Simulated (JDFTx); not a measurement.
# Si2Ru: single point with PBEsol

The system is Si2Ru.

```
Ru Si
1.0
     2.87999    0.00000    0.00000
     0.00000    2.87999    0.00000
     0.00000    0.00000    5.27942
Ru Si
1 2
Direct
  0.01491 0.99858 0.00286
  0.48969 0.49833 0.27630
  0.49678 0.49928 0.72274
```

The cell comes from a database or a generator and needn't be the stable form of this composition.

The cell isn't the ideal one: atoms moved at random, drawn with an rms of 0.05 Å.

```json
{
 "Program": "JDFTx 1.7.0 (patched build)",
 "Task": "single point",
 "Functional": "PBEsol",
 "Potentials or basis": "PseudoDojo-SR-PBEsol-0.4.1-standard with smoothed tails",
 "Cutoff": "1143 eV",
 "Density cutoff": "9143 eV",
 "k mesh": "9 × 9 × 5",
 "Occupations": "fermi-dirac, width 0.05 eV",
 "Spin": "no spin polarisation",
 "Local potential set to -Z/r beyond": "6 bohr",
 "Density cutoff over wavefunction cutoff": "8",
 "Max SCF steps": "100",
 "SCF threshold on the energy": "1e-09 Ha",
 "Solver of the electrons": "scf",
 "Further solve for the empty bands": "yes"
}
```

| Quantity | Value |
| --- | --- |
| Pressure | -4.4 GPa |
| Largest force | 0.389 eV/Å |
| Band gap on the k mesh | none (metal or under the smearing width) |

Forces on the atoms (eV/Å):
```
Ru  -0.328  0.002 -0.209
Si   0.227  0.005  0.296
Si   0.101 -0.007 -0.087
```

Stress tensor (GPa, compression positive):
```
-4.47  0.00  0.52
 0.00 -4.32  0.04
 0.52  0.04 -4.47
```

Levels at points of the mesh, in eV from the Fermi level:
```csv
k point,band 10,band 11,band 12,band 13,band 14,band 15
"(0.00, 0.00, 0.00)",-2.32,-2.03,-0.91,3.18,3.19,6.06
```

It took 9.6 min on 1 thread of Intel(R) Xeon(R) Platinum 8259CL CPU @ 2.50GHz (Skylake/Cascade Lake), on a shared host, peak memory 0.91 GiB.

Caveat: the empty levels aren't tightly converged.
